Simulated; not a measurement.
**CHGaSi (triplet): PBE, r2SCAN, PBE0 over a scan of the distance Ga2–Si3, cc-pVDZ**

How well do these functionals follow the top wave-function level for CHGaSi (triplet) over a scan of the distance Ga2–Si3?

Computed with an electronic-structure code, Gaussian basis. Level: cc-pVDZ, all electrons in the functionals.

To be run: PBE, r2SCAN, PBE0, at 1.902 Å; 2.136 Å; 2.325 Å; 2.524 Å; 2.772 Å; 3.264 Å; 3.680 Å; 4.374 Å; 5.211 Å; 6.404 Å; 7.771 Å (not every functional at every point).

30 further runs of the same task are left out: 2 for a mislabelled method, 2 for a known fault of the program, 19 that didn't finish, 7 set aside as unsound or not needed.

### 1 The system

The geometry derives from a PBE0/def2-TZVP stationary point (not a proven minimum). One bond is set to the value named and the two fragments are kept rigid. No spin-orbit coupling is included. The filled d shell of Ga may be among the frozen orbitals whatever the setting's name suggests; the logs give the count.

4 atoms, charge 0, spin multiplicity 3.

Atoms are counted from 1 here; the program's logs count them from 0.

Bond lengths: C1–Ga2 1.917 Å, Si3–H4 1.540 Å.

As a file:

```xyz
4
charge 0, multiplicity 3
C     0.0000   -0.3007    3.2251
Ga    0.0000   -0.3252    1.3081
Si    0.0000   -0.4499   -2.3698
H     0.0000    1.0758   -2.1634
```

No dispersion term is added.

The geometry shown and the zero of energy belong to the point 3.680 Å. The yardstick, UCCSDT(Q), and other wave-function levels (R restricted, U unrestricted, valence and pair active spaces) come from earlier runs.

### 2 PBE, 1.902 Å

File in.yaml:

```yaml
crystal:
  periodic: [false, false, false]
  atoms:
    - {symbol: C, position_ang: [0.000000, 0.024827, 2.206349]}
    - {symbol: Ga, position_ang: [0.000000, 0.000404, 0.289386]}
    - {symbol: Si, position_ang: [0.000000, -0.064075, -1.611521]}
    - {symbol: H, position_ang: [0.000000, 1.461626, -1.405158]}
basis:
  gaussian: {orbitals: cc-pVDZ}
magnetization: {spin_polarized: true, initial_magnetization: 2}
hamiltonian: {xc: {name: PBE}}
output: {orbitals: {seedname: orbitals}}
```

The run is started by

```bash
dft run in.yaml --threads 1 --pin off --events-out ev --progress --plain --max-ram 2393MiB
```

Output, cut to the lines that bear on the results:

```text
Functional definition: PBE
  name "PBE"
  cite "Perdew, Burke & Ernzerhof, Phys. Rev. Lett. 77, 3865 (1996) doi:10.1103/PhysRevLett.77.3865"
  parent pbe
[...]
854 factors; their error is unknown
[...]
mean field -61286.34278418 eV, -2252.2315559433 hartree, gradient 3.4e-5 eV, S^2 2.543480; 16 other end points of the search recorded, 0 dependent functions left out
reference -61286.34281659 eV, -2252.2315571346 hartree; 27, 25 occupied and 37, 39 virtual orbitals, 854 factors
Total energy: -61286.34281659 eV, -2252.2315571346 hartree
```

It took 22 s on 1 thread of Arm Neoverse V2, shared host.

From the report: ⟨S²⟩ of the determinant 2.543 (pure triplet: 2.00). The determinant is far from a pure spin state, so its energy mixes those of several spin states (harmless only where they are near-degenerate, as at dissociation).

### 3 PBE, 2.136 Å

File in.yaml:

```yaml
crystal:
  periodic: [false, false, false]
  atoms:
    - {symbol: C, position_ang: [0.000000, 0.026909, 2.267742]}
    - {symbol: Ga, position_ang: [0.000000, 0.002486, 0.350779]}
    - {symbol: Si, position_ang: [0.000000, -0.069925, -1.783994]}
    - {symbol: H, position_ang: [0.000000, 1.455776, -1.577631]}
basis:
  gaussian: {orbitals: cc-pVDZ}
magnetization: {spin_polarized: true, initial_magnetization: 2}
hamiltonian: {xc: {name: PBE}}
output: {orbitals: {seedname: orbitals}}
```

Same command.

Output, cut to the lines that bear on the results:

```text
Functional definition: PBE
  name "PBE"
  cite "Perdew, Burke & Ernzerhof, Phys. Rev. Lett. 77, 3865 (1996) doi:10.1103/PhysRevLett.77.3865"
  parent pbe
[...]
854 factors; their error is unknown
[...]
mean field -61287.68572755 eV, -2252.2809082020 hartree, gradient 3.8e-5 eV, S^2 2.629997; 13 other end points of the search recorded, 0 dependent functions left out
reference -61287.68576049 eV, -2252.2809094124 hartree; 27, 25 occupied and 37, 39 virtual orbitals, 854 factors
Total energy: -61287.68576049 eV, -2252.2809094124 hartree
```

Wall time 26 s (1 thread of Arm Neoverse V2, shared host).

From the report: ⟨S²⟩ of the determinant 2.630 (pure triplet: 2.00). The determinant is far from a pure spin state, so its energy mixes those of several spin states (harmless only where they are near-degenerate, as at dissociation).

### 4 PBE, 2.325 Å

File in.yaml:

```yaml
crystal:
  periodic: [false, false, false]
  atoms:
    - {symbol: C, position_ang: [0.000000, 0.028596, 2.317470]}
    - {symbol: Ga, position_ang: [0.000000, 0.004173, 0.400507]}
    - {symbol: Si, position_ang: [0.000000, -0.074664, -1.923698]}
    - {symbol: H, position_ang: [0.000000, 1.451037, -1.717335]}
basis:
  gaussian: {orbitals: cc-pVDZ}
magnetization: {spin_polarized: true, initial_magnetization: 2}
hamiltonian: {xc: {name: PBE}}
output: {orbitals: {seedname: orbitals}}
```

The command is unchanged.

Output, cut to the lines that bear on the results:

```text
Functional definition: PBE
  name "PBE"
  cite "Perdew, Burke & Ernzerhof, Phys. Rev. Lett. 77, 3865 (1996) doi:10.1103/PhysRevLett.77.3865"
  parent pbe
[...]
854 factors; their error is unknown
[...]
mean field -61287.94068301 eV, -2252.2902776422 hartree, gradient 6.4e-6 eV, S^2 2.669354; 10 other end points of the search recorded, 0 dependent functions left out
reference -61287.94071629 eV, -2252.2902788655 hartree; 27, 25 occupied and 37, 39 virtual orbitals, 854 factors
Total energy: -61287.94071629 eV, -2252.2902788655 hartree
```

Run time: 24 s. Hardware: 1 thread of Arm Neoverse V2, shared host.

From the report: ⟨S²⟩ of the determinant 2.669 (pure triplet: 2.00). The determinant is far from a pure spin state, so its energy mixes those of several spin states (harmless only where they are near-degenerate, as at dissociation).

### 5 PBE, 2.524 Å

File in.yaml:

```yaml
crystal:
  periodic: [false, false, false]
  atoms:
    - {symbol: C, position_ang: [0.000000, 0.030362, 2.369538]}
    - {symbol: Ga, position_ang: [0.000000, 0.005939, 0.452575]}
    - {symbol: Si, position_ang: [0.000000, -0.079626, -2.069974]}
    - {symbol: H, position_ang: [0.000000, 1.446075, -1.863611]}
basis:
  gaussian: {orbitals: cc-pVDZ}
magnetization: {spin_polarized: true, initial_magnetization: 2}
hamiltonian: {xc: {name: PBE}}
output: {orbitals: {seedname: orbitals}}
```

The command is unchanged.

Output, cut to the lines that bear on the results:

```text
Functional definition: PBE
  name "PBE"
  cite "Perdew, Burke & Ernzerhof, Phys. Rev. Lett. 77, 3865 (1996) doi:10.1103/PhysRevLett.77.3865"
  parent pbe
[...]
854 factors; their error is unknown
[...]
mean field -61287.85249581 eV, -2252.2870368226 hartree, gradient 5.7e-6 eV, S^2 2.698537; 13 other end points of the search recorded, 0 dependent functions left out
reference -61287.85252946 eV, -2252.2870380592 hartree; 27, 25 occupied and 37, 39 virtual orbitals, 854 factors
Total energy: -61287.85252946 eV, -2252.2870380592 hartree
```

Run time: 23 s. Hardware: 1 thread of Arm Neoverse V2, shared host.

From the report: ⟨S²⟩ of the determinant 2.699 (pure triplet: 2.00). The determinant is far from a pure spin state, so its energy mixes those of several spin states (harmless only where they are near-degenerate, as at dissociation).

### 6 PBE, 2.772 Å

File in.yaml:

```yaml
crystal:
  periodic: [false, false, false]
  atoms:
    - {symbol: C, position_ang: [0.000000, -0.316122, 2.771335]}
    - {symbol: Ga, position_ang: [0.000000, -0.340545, 0.854372]}
    - {symbol: Si, position_ang: [0.000000, -0.434517, -1.916035]}
    - {symbol: H, position_ang: [0.000000, 1.091184, -1.709672]}
basis:
  gaussian: {orbitals: cc-pVDZ}
magnetization: {spin_polarized: true, initial_magnetization: 2}
hamiltonian: {xc: {name: PBE}}
output: {orbitals: {seedname: orbitals}}
```

Launched as before.

Output, cut to the lines that bear on the results:

```text
Functional definition: PBE
  name "PBE"
  cite "Perdew, Burke & Ernzerhof, Phys. Rev. Lett. 77, 3865 (1996) doi:10.1103/PhysRevLett.77.3865"
  parent pbe
[...]
854 factors; their error is unknown
[...]
mean field -61287.58890781 eV, -2252.2773501423 hartree, gradient 1.4e-6 eV, S^2 2.436146; 12 other end points of the search recorded, 0 dependent functions left out
reference -61287.58894343 eV, -2252.2773514513 hartree; 27, 25 occupied and 37, 39 virtual orbitals, 854 factors
Total energy: -61287.58894343 eV, -2252.2773514513 hartree
```

Wall time 33 s (1 thread of Arm Neoverse V2, shared host).

From the report: ⟨S²⟩ of the determinant 2.436 (pure triplet: 2.00).

### 7 PBE, 3.264 Å

File in.yaml:

```yaml
crystal:
  periodic: [false, false, false]
  atoms:
    - {symbol: C, position_ang: [0.000000, -0.307782, 3.017193]}
    - {symbol: Ga, position_ang: [0.000000, -0.332205, 1.100230]}
    - {symbol: Si, position_ang: [0.000000, -0.442857, -2.161893]}
    - {symbol: H, position_ang: [0.000000, 1.082844, -1.955530]}
basis:
  gaussian: {orbitals: cc-pVDZ}
magnetization: {spin_polarized: true, initial_magnetization: 2}
hamiltonian: {xc: {name: PBE}}
output: {orbitals: {seedname: orbitals}}
```

Same command.

Output, cut to the lines that bear on the results:

```text
Functional definition: PBE
  name "PBE"
  cite "Perdew, Burke & Ernzerhof, Phys. Rev. Lett. 77, 3865 (1996) doi:10.1103/PhysRevLett.77.3865"
  parent pbe
[...]
854 factors; their error is unknown
[...]
mean field -61287.04546504 eV, -2252.2573789888 hartree, gradient 1.5e-5 eV, S^2 2.396901; 10 other end points of the search recorded, 0 dependent functions left out
reference -61287.04550311 eV, -2252.2573803877 hartree; 27, 25 occupied and 37, 39 virtual orbitals, 854 factors
Total energy: -61287.04550311 eV, -2252.2573803877 hartree
```

Wall time 29 s (1 thread of Arm Neoverse V2, shared host).

From the report: ⟨S²⟩ of the determinant 2.397 (pure triplet: 2.00).

### 8 PBE, 3.680 Å

File in.yaml:

```yaml
crystal:
  periodic: [false, false, false]
  atoms:
    - {symbol: C, position_ang: [0.000000, -0.300731, 3.225074]}
    - {symbol: Ga, position_ang: [0.000000, -0.325154, 1.308111]}
    - {symbol: Si, position_ang: [0.000000, -0.449908, -2.369774]}
    - {symbol: H, position_ang: [0.000000, 1.075793, -2.163411]}
basis:
  gaussian: {orbitals: cc-pVDZ}
magnetization: {spin_polarized: true, initial_magnetization: 2}
hamiltonian: {xc: {name: PBE}}
output: {orbitals: {seedname: orbitals}}
```

The command is unchanged.

Output, cut to the lines that bear on the results:

```text
Functional definition: PBE
  name "PBE"
  cite "Perdew, Burke & Ernzerhof, Phys. Rev. Lett. 77, 3865 (1996) doi:10.1103/PhysRevLett.77.3865"
  parent pbe
[...]
854 factors; their error is unknown
[...]
mean field -61286.66431494 eV, -2252.2433719810 hartree, gradient 3.7e-6 eV, S^2 2.597897; 24 other end points of the search recorded, 0 dependent functions left out
reference -61286.66435420 eV, -2252.2433734239 hartree; 27, 25 occupied and 37, 39 virtual orbitals, 854 factors
Total energy: -61286.66435420 eV, -2252.2433734239 hartree
```

It took 39 s on 1 thread of Arm Neoverse V2, shared host.

From the report: ⟨S²⟩ of the determinant 2.598 (pure triplet: 2.00). The determinant is far from a pure spin state, so its energy mixes those of several spin states (harmless only where they are near-degenerate, as at dissociation).

### 9 PBE, 4.374 Å

File in.yaml:

```yaml
crystal:
  periodic: [false, false, false]
  atoms:
    - {symbol: C, position_ang: [0.000000, -0.288968, 3.571874]}
    - {symbol: Ga, position_ang: [0.000000, -0.313391, 1.654911]}
    - {symbol: Si, position_ang: [0.000000, -0.461671, -2.716574]}
    - {symbol: H, position_ang: [0.000000, 1.064030, -2.510211]}
basis:
  gaussian: {orbitals: cc-pVDZ}
magnetization: {spin_polarized: true, initial_magnetization: 2}
hamiltonian: {xc: {name: PBE}}
output: {orbitals: {seedname: orbitals}}
```

The command is unchanged.

Output, cut to the lines that bear on the results:

```text
Functional definition: PBE
  name "PBE"
  cite "Perdew, Burke & Ernzerhof, Phys. Rev. Lett. 77, 3865 (1996) doi:10.1103/PhysRevLett.77.3865"
  parent pbe
[...]
854 factors; their error is unknown
[...]
mean field -61286.36401100 eV, -2252.2323360147 hartree, gradient 7.4e-6 eV, S^2 2.864417; 19 other end points of the search recorded, 0 dependent functions left out
reference -61286.36405224 eV, -2252.2323375302 hartree; 27, 25 occupied and 37, 39 virtual orbitals, 854 factors
Total energy: -61286.36405224 eV, -2252.2323375302 hartree
```

Run time: 41 s. Hardware: 1 thread of Arm Neoverse V2, shared host.

From the report: ⟨S²⟩ of the determinant 2.864 (pure triplet: 2.00). The determinant is far from a pure spin state, so its energy mixes those of several spin states (harmless only where they are near-degenerate, as at dissociation).

From 3.680 Å: +6.9 kcal/mol.

### 10 r2SCAN, 1.902 Å

File in.yaml:

```yaml
crystal:
  periodic: [false, false, false]
  atoms:
    - {symbol: C, position_ang: [0.000000, 0.024827, 2.206349]}
    - {symbol: Ga, position_ang: [0.000000, 0.000404, 0.289386]}
    - {symbol: Si, position_ang: [0.000000, -0.064075, -1.611521]}
    - {symbol: H, position_ang: [0.000000, 1.461626, -1.405158]}
basis:
  gaussian: {orbitals: cc-pVDZ}
magnetization: {spin_polarized: true, initial_magnetization: 2}
hamiltonian: {xc: {name: r2SCAN}}
```

Same command.

Output, cut to the lines that bear on the results:

```text
Functional definition: r2SCAN
  name "r2SCAN"
  cite "Furness, Kaplan, Ning, Perdew & Sun, J. Phys. Chem. Lett. 11, 8208 (2020) doi:10.1021/acs.jpclett.0c02405"
  cite "Furness, Kaplan, Ning, Perdew & Sun, J. Phys. Chem. Lett. 11, 9248 (2020) doi:10.1021/acs.jpclett.0c03077"
  parent r2scan
[...]
854 factors; their error is unknown
[...]
mean field -61298.12689174 eV, -2252.6646139088 hartree, gradient 1.7e-5 eV, S^2 2.739810; 11 other end points of the search recorded, 0 dependent functions left out
reference -61298.12690351 eV, -2252.6646143412 hartree; 27, 25 occupied and 37, 39 virtual orbitals, 854 factors
Total energy: -61298.12690351 eV, -2252.6646143412 hartree
```

Wall time 60 s (1 thread of Arm Neoverse V2, shared host).

From the report: ⟨S²⟩ of the determinant 2.740 (pure triplet: 2.00). The determinant is far from a pure spin state, so its energy mixes those of several spin states (harmless only where they are near-degenerate, as at dissociation).

### 11 r2SCAN, 2.136 Å

File in.yaml:

```yaml
crystal:
  periodic: [false, false, false]
  atoms:
    - {symbol: C, position_ang: [0.000000, 0.026909, 2.267742]}
    - {symbol: Ga, position_ang: [0.000000, 0.002486, 0.350779]}
    - {symbol: Si, position_ang: [0.000000, -0.069925, -1.783994]}
    - {symbol: H, position_ang: [0.000000, 1.455776, -1.577631]}
basis:
  gaussian: {orbitals: cc-pVDZ}
magnetization: {spin_polarized: true, initial_magnetization: 2}
hamiltonian: {xc: {name: r2SCAN}}
```

Same command.

Output, cut to the lines that bear on the results:

```text
Functional definition: r2SCAN
  name "r2SCAN"
  cite "Furness, Kaplan, Ning, Perdew & Sun, J. Phys. Chem. Lett. 11, 8208 (2020) doi:10.1021/acs.jpclett.0c02405"
  cite "Furness, Kaplan, Ning, Perdew & Sun, J. Phys. Chem. Lett. 11, 9248 (2020) doi:10.1021/acs.jpclett.0c03077"
  parent r2scan
[...]
854 factors; their error is unknown
[...]
mean field -61299.43691040 eV, -2252.7127562065 hartree, gradient 5.0e-5 eV, S^2 2.788547; 14 other end points of the search recorded, 0 dependent functions left out
reference -61299.43692237 eV, -2252.7127566463 hartree; 27, 25 occupied and 37, 39 virtual orbitals, 854 factors
Total energy: -61299.43692237 eV, -2252.7127566463 hartree
```

Run time: 80 s. Hardware: 1 thread of Arm Neoverse V2, shared host.

From the report: ⟨S²⟩ of the determinant 2.789 (pure triplet: 2.00). The determinant is far from a pure spin state, so its energy mixes those of several spin states (harmless only where they are near-degenerate, as at dissociation).

### 12 r2SCAN, 2.325 Å

File in.yaml:

```yaml
crystal:
  periodic: [false, false, false]
  atoms:
    - {symbol: C, position_ang: [0.000000, 0.028596, 2.317470]}
    - {symbol: Ga, position_ang: [0.000000, 0.004173, 0.400507]}
    - {symbol: Si, position_ang: [0.000000, -0.074664, -1.923698]}
    - {symbol: H, position_ang: [0.000000, 1.451037, -1.717335]}
basis:
  gaussian: {orbitals: cc-pVDZ}
magnetization: {spin_polarized: true, initial_magnetization: 2}
hamiltonian: {xc: {name: r2SCAN}}
output: {forces: true}
```

Launched as before.

Output:

```text
Functional definition: r2SCAN
  name "r2SCAN"
  cite "Furness, Kaplan, Ning, Perdew & Sun, J. Phys. Chem. Lett. 11, 8208 (2020) doi:10.1021/acs.jpclett.0c02405"
  cite "Furness, Kaplan, Ning, Perdew & Sun, J. Phys. Chem. Lett. 11, 9248 (2020) doi:10.1021/acs.jpclett.0c03077"
  parent r2scan
  parameter k0 = 0.174
  parameter k1 = 0.065
  parameter a1 = 4.9479
  exchange = r2scan_x(k0 = k0, k1 = k1, a1 = a1)
  correlation = r2scan_c
854 factors; their error is unknown
mean field evaluation 1: about -61293.4155 eV, gradient 2.7e1 eV
mean field evaluation 2: about -61221.2214 eV, gradient 7.3e1 eV
mean field evaluation 4: about -61286.2375 eV, gradient 3.4e1 eV
mean field evaluation 8: about -61299.5409 eV, gradient 3.4e0 eV
mean field evaluation 16: about -61299.6481 eV, gradient 2.1e-3 eV
mean field evaluation 32: about -61299.3982 eV, gradient 5.1e0 eV
mean field evaluation 64: about -61298.0988 eV, gradient 6.4e0 eV
mean field evaluation 96: about -61298.8303 eV, gradient 8.1e-1 eV
mean field evaluation 128: about -61298.9066 eV, gradient 5.1e-1 eV
mean field -61299.64809114 eV, -2252.7205169555 hartree, gradient 2.7e-5 eV, S^2 2.812165; 12 other end points of the search recorded, 0 dependent functions left out
the calculation of the forces begins
reference -61299.64810326 eV, -2252.7205174010 hartree; 27, 25 occupied and 37, 39 virtual orbitals, 854 factors
Total energy: -61299.64810326 eV, -2252.7205174010 hartree
Atom 0 at     0.000000     0.028596     2.317470 Å, force     0.000000    -0.003362    -0.011339 eV/Å
Atom 1 at     0.000000     0.004173     0.400507 Å, force    -0.000000    -0.009290     0.003374 eV/Å
Atom 2 at     0.000000    -0.074664    -1.923698 Å, force     0.000000    -0.191843     0.003209 eV/Å
Atom 3 at     0.000000     1.451037    -1.717335 Å, force     0.000000     0.204495     0.004756 eV/Å
Dipole moment:    -0.000000     0.020351    -0.057648 e Å
```

Wall time 83 s (1 thread of Arm Neoverse V2, shared host).

From the report: ⟨S²⟩ of the determinant 2.812 (pure triplet: 2.00). The determinant is far from a pure spin state, so its energy mixes those of several spin states (harmless only where they are near-degenerate, as at dissociation).

### 13 r2SCAN, 2.524 Å

File in.yaml:

```yaml
crystal:
  periodic: [false, false, false]
  atoms:
    - {symbol: C, position_ang: [0.000000, 0.030362, 2.369538]}
    - {symbol: Ga, position_ang: [0.000000, 0.005939, 0.452575]}
    - {symbol: Si, position_ang: [0.000000, -0.079626, -2.069974]}
    - {symbol: H, position_ang: [0.000000, 1.446075, -1.863611]}
basis:
  gaussian: {orbitals: cc-pVDZ}
magnetization: {spin_polarized: true, initial_magnetization: 2}
hamiltonian: {xc: {name: r2SCAN}}
```

The command is unchanged.

Output, cut to the lines that bear on the results:

```text
Functional definition: r2SCAN
  name "r2SCAN"
  cite "Furness, Kaplan, Ning, Perdew & Sun, J. Phys. Chem. Lett. 11, 8208 (2020) doi:10.1021/acs.jpclett.0c02405"
  cite "Furness, Kaplan, Ning, Perdew & Sun, J. Phys. Chem. Lett. 11, 9248 (2020) doi:10.1021/acs.jpclett.0c03077"
  parent r2scan
[...]
854 factors; their error is unknown
[...]
mean field -61299.51336736 eV, -2252.7155659480 hartree, gradient 1.9e-5 eV, S^2 2.833574; 13 other end points of the search recorded, 0 dependent functions left out
reference -61299.51337965 eV, -2252.7155663995 hartree; 27, 25 occupied and 37, 39 virtual orbitals, 854 factors
Total energy: -61299.51337965 eV, -2252.7155663995 hartree
```

It took 84 s on 1 thread of Arm Neoverse V2, shared host.

From the report: ⟨S²⟩ of the determinant 2.834 (pure triplet: 2.00). The determinant is far from a pure spin state, so its energy mixes those of several spin states (harmless only where they are near-degenerate, as at dissociation).

### 14 r2SCAN, 2.772 Å

File in.yaml:

```yaml
crystal:
  periodic: [false, false, false]
  atoms:
    - {symbol: C, position_ang: [0.000000, -0.316122, 2.771335]}
    - {symbol: Ga, position_ang: [0.000000, -0.340545, 0.854372]}
    - {symbol: Si, position_ang: [0.000000, -0.434517, -1.916035]}
    - {symbol: H, position_ang: [0.000000, 1.091184, -1.709672]}
basis:
  gaussian: {orbitals: cc-pVDZ}
magnetization: {spin_polarized: true, initial_magnetization: 2}
hamiltonian: {xc: {name: r2SCAN}}
```

Launched as before.

Output, cut to the lines that bear on the results:

```text
Functional definition: r2SCAN
  name "r2SCAN"
  cite "Furness, Kaplan, Ning, Perdew & Sun, J. Phys. Chem. Lett. 11, 8208 (2020) doi:10.1021/acs.jpclett.0c02405"
  cite "Furness, Kaplan, Ning, Perdew & Sun, J. Phys. Chem. Lett. 11, 9248 (2020) doi:10.1021/acs.jpclett.0c03077"
  parent r2scan
[...]
854 factors; their error is unknown
[...]
mean field -61299.16228696 eV, -2252.7026639814 hartree, gradient 9.0e-6 eV, S^2 2.863598; 13 other end points of the search recorded, 0 dependent functions left out
reference -61299.16229946 eV, -2252.7026644406 hartree; 27, 25 occupied and 37, 39 virtual orbitals, 854 factors
Total energy: -61299.16229946 eV, -2252.7026644406 hartree
```

Run time: 87 s. Hardware: 1 thread of Arm Neoverse V2, shared host.

From the report: ⟨S²⟩ of the determinant 2.864 (pure triplet: 2.00). The determinant is far from a pure spin state, so its energy mixes those of several spin states (harmless only where they are near-degenerate, as at dissociation).

(Part 1 of 3 ends here.)
